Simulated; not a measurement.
# WCH2 (singlet): correlated methods under varied settings

Aim: run WCH2 (singlet) at one geometry under a spread of methods and options, and see what each costs and gives.

Program: an electronic-structure code, Gaussian basis. Level of theory: the settings change from run to run. These are calculated values, not measurements.

20 further runs of the same task are left out: 1 for a known fault of the program, 9 that didn't finish, 10 set aside as unsound or not needed.

### Step 1. The system

The geometry is a PBE0/def2-TZVP stationary point (not a proven minimum). No spin-orbit coupling is included. Elements past krypton take def2 core potentials.

4 atoms, charge 0, spin multiplicity 1.

Atoms are counted from 1 here; the program's logs count them from 0.

Bond lengths: W1–C2 1.835 Å, C2–H3 1.090 Å, C2–H4 1.090 Å. Angles: W1–C2–H3 120.6°, W1–C2–H4 120.6°, H3–C2–H4 118.8°.

### Step 2. CISD/def2-SVP

Contents of in.yaml:

```yaml
crystal:
  periodic: [false, false, false]
  atoms:
    - {symbol: W, position_ang: [0.000000, 0.000000, 0.135754]}
    - {symbol: C, position_ang: [0.000000, 0.000000, -1.699551]}
    - {symbol: H, position_ang: [0.000000, -0.938755, -2.254253]}
    - {symbol: H, position_ang: [0.000000, 0.938755, -2.254253]}
basis:
  gaussian: {orbitals: def2-SVP}
correlation: {active_space: {ras: {orbitals: [11, 0, 45], electrons: 22, max_holes: 2, max_particles: 2}, fixed_orbitals: true}}
output: {forces: true}
```

Run with:

```sh
$ dft run in.yaml --threads 1 --pin off --events-out ev --progress --plain --max-ram 2393MiB
```

Standard output:

```text
Functional definition: HF
  name "HF"
  cite "Fock, Z. Phys. 61, 126 (1930) doi:10.1007/BF01340294"
  parent pbe
  exchange = exact_x
  correlation = 0
569 factors; integrals over basis functions are off by at most 1.2e-3 eV
mean field evaluation 1: about -2856.0113 eV, gradient 4.2e1 eV
mean field evaluation 2: about -2856.0187 eV, gradient 4.2e1 eV
mean field evaluation 4: about -2860.7514 eV, gradient 3.3e0 eV
mean field evaluation 8: about -2860.8768 eV, gradient 2.5e-1 eV
mean field evaluation 16: about -2860.9766 eV, gradient 1.3e0 eV
mean field evaluation 32: about -2862.0490 eV, gradient 5.4e-6 eV
mean field evaluation 64: about -2860.8812 eV, gradient 1.4e-2 eV
mean field evaluation 96: about -2860.6363 eV, gradient 1.2e1 eV
mean field evaluation 128: about -2860.1151 eV, gradient 6.8e0 eV
mean field evaluation 160: about -2860.8126 eV, gradient 3.7e0 eV
mean field evaluation 192: about -2860.8799 eV, gradient 3.7e-4 eV
mean field -2862.04900896 eV, -105.1783611127 hartree, gradient 1.1e-8 eV, S^2 0.000000; 15 other end points of the search recorded, 0 dependent functions left out
reference -2862.04900896 eV, -105.1783611127 hartree; 11, 11 occupied and 45, 45 virtual orbitals, 569 factors
state -2872.29998960 eV, -105.5550777031 hartree
the calculation of the forces begins
Total energy: -2872.29998960 eV, -105.5550777031 hartree
Atom 0 at     0.000000     0.000000     0.135754 Å, force     0.000000     0.000000     0.416517 eV/Å
Atom 1 at     0.000000     0.000000    -1.699551 Å, force    -0.000000    -0.000000    -0.330034 eV/Å
Atom 2 at     0.000000    -0.938755    -2.254253 Å, force    -0.000000    -0.083711    -0.043241 eV/Å
Atom 3 at     0.000000     0.938755    -2.254253 Å, force     0.000000     0.083711    -0.043241 eV/Å
Dipole moment:    -0.000000    -0.000000     0.149178 e Å
```

Run time: 14 s. Hardware: 1 thread of Arm Neoverse V2, shared host; peak memory 0.36 GiB.

From the report: 92,926 determinants.

### Step 3. HF/def2-mTZVP

in.yaml, as its differences from that of step 2:

```diff
@@ -8,4 +8,5 @@
 basis:
-  gaussian: {orbitals: def2-SVP}
-correlation: {active_space: {ras: {orbitals: [11, 0, 45], electrons: 22, max_holes: 2, max_particles: 2}, fixed_orbitals: true}}
-output: {forces: true}
+  gaussian: {orbitals: def2-mTZVP}
+magnetization: {spin_polarized: false}
+hamiltonian: {xc: hf}
+output: {orbitals: {seedname: orbitals}}
```

Launched as before.

Standard output, cut to the lines that bear on the results:

```text
Functional definition: HF
  name "HF"
  cite "Fock, Z. Phys. 61, 126 (1930) doi:10.1007/BF01340294"
  parent pbe
[...]
809 factors; their error is unknown
[...]
mean field -2862.68109336 eV, -105.2015897862 hartree, gradient 3.5e-6 eV, S^2 0.000000; 6 other end points of the search recorded, 0 dependent functions left out
reference -2862.68109336 eV, -105.2015897862 hartree; 11, 11 occupied and 50, 50 virtual orbitals, 809 factors
Total energy: -2862.68109336 eV, -105.2015897862 hartree
```

Run time: 1.4 s. Hardware: 1 thread of Arm Neoverse V2, shared host.

### Step 4. CCSD on UHF/def2-SVP

in.yaml, as its differences from that of step 3:

```diff
@@ -8,5 +8,6 @@
 basis:
-  gaussian: {orbitals: def2-mTZVP}
-magnetization: {spin_polarized: false}
-hamiltonian: {xc: hf}
-output: {orbitals: {seedname: orbitals}}
+  gaussian: {orbitals: def2-SVP}
+magnetization: {spin_polarized: true, initial_magnetization: 0}
+hamiltonian: {pseudopotentials: {relativity: scalar}}
+correlation: {method: ccsd, electrons: outside_noble_gas}
+accuracy: high
```

The command is unchanged.

Standard output, cut to the lines that bear on the results:

```text
Functional definition: HF
  name "HF"
  cite "Fock, Z. Phys. 61, 126 (1930) doi:10.1007/BF01340294"
  parent pbe
[...]
1229 factors; integrals over basis functions are off by at most 3.4e-9 eV
[...]
mean field -2863.52184920 eV, -105.2324869934 hartree, gradient 1.4e-8 eV, S^2 2.105295; 50 other end points of the search recorded, 0 dependent functions left out
determinant -2863.52184920 eV, -105.2324869934 hartree, with singles and doubles -2871.34308721 eV, -105.5199121887 hartree
determinant -2863.50250056 eV, -105.2317759440 hartree, with singles and doubles -2871.34930758 eV, -105.5201407830 hartree
determinant -2863.45645931 eV, -105.2300839593 hartree, with singles and doubles -2871.30003390 eV, -105.5183300086 hartree
determinant -2863.43043905 eV, -105.2291277321 hartree, with singles and doubles -2871.33828050 eV, -105.5197355455 hartree
[...]
determinant -2863.05358791 eV, -105.2152787084 hartree, with singles and doubles -2871.41032484 eV, -105.5223831260 hartree
determinant -2863.41177615 eV, -105.2284418832 hartree, with singles and doubles -2871.35312895 eV, -105.5202812160 hartree
determinant -2863.41177615 eV, -105.2284418832 hartree, with singles and doubles -2871.53006617 eV, -105.5267835389 hartree
5 core orbitals not correlated: weight in the atoms' cores, before any rotation towards them, 0.995 or more for the frozen orbitals, at most 0.002 for the correlated occupied ones
reference -2863.52184920 eV, -105.2324869934 hartree; 6, 6 occupied and 45, 45 virtual orbitals, 1229 factors
second order -6.82973198 eV of doubles, -0.00000000 eV of singles
cycle   1  -7.99324515 eV  change    3.5e-7 eV  update   6.1e-6
[...]
cycle  32  -7.99320419 eV  change   9.4e-10 eV  update  5.1e-10
WARN: the results are in doubt because among natural orbitals the method converges to other amplitudes
Total energy: -2871.51505340 eV, -105.5262318295 hartree
Relativity: scalar
In doubt: among natural orbitals the method converges to other amplitudes
```

Run time: 1.8 min. Hardware: 1 thread of Arm Neoverse V2, shared host; peak memory 0.28 GiB.

From the report: ⟨S²⟩ of the determinant 2.105 (pure singlet: 0.00); correlation -7.9932 eV; T1 0.071; largest double amplitude 0.27. The determinant is far from a pure spin state, so its energy mixes those of several spin states (harmless only where they are near-degenerate, as at dissociation). The program marks this result as in doubt; its last lines say why.

### Step 5. All runs side by side

 † marks a result that the program doubts.

```tsv
level	correlated	functions	energy (eV)	time
CISD/def2-SVP	all	56	-2872.3000	14 s
HF/def2-mTZVP		61	-2862.6811	1.4 s
CCSD on UHF/def2-SVP (relativity set) †	outside noble gas	56	-2871.5151	1.8 min
```

### Step 6. Summary of results

```
quantity                                             value
    runs                                                 3
quickest                              HF/def2-mTZVP, 1.4 s
 slowest  CCSD on UHF/def2-SVP (relativity set) †, 1.8 min
```

**Reading.** Total energies in different bases, with other cores or another treatment of relativity can't be set against each other. CCSD on UHF/def2-SVP (relativity set) † took 81 times as long as HF/def2-mTZVP; the jobs differ in more than the method.
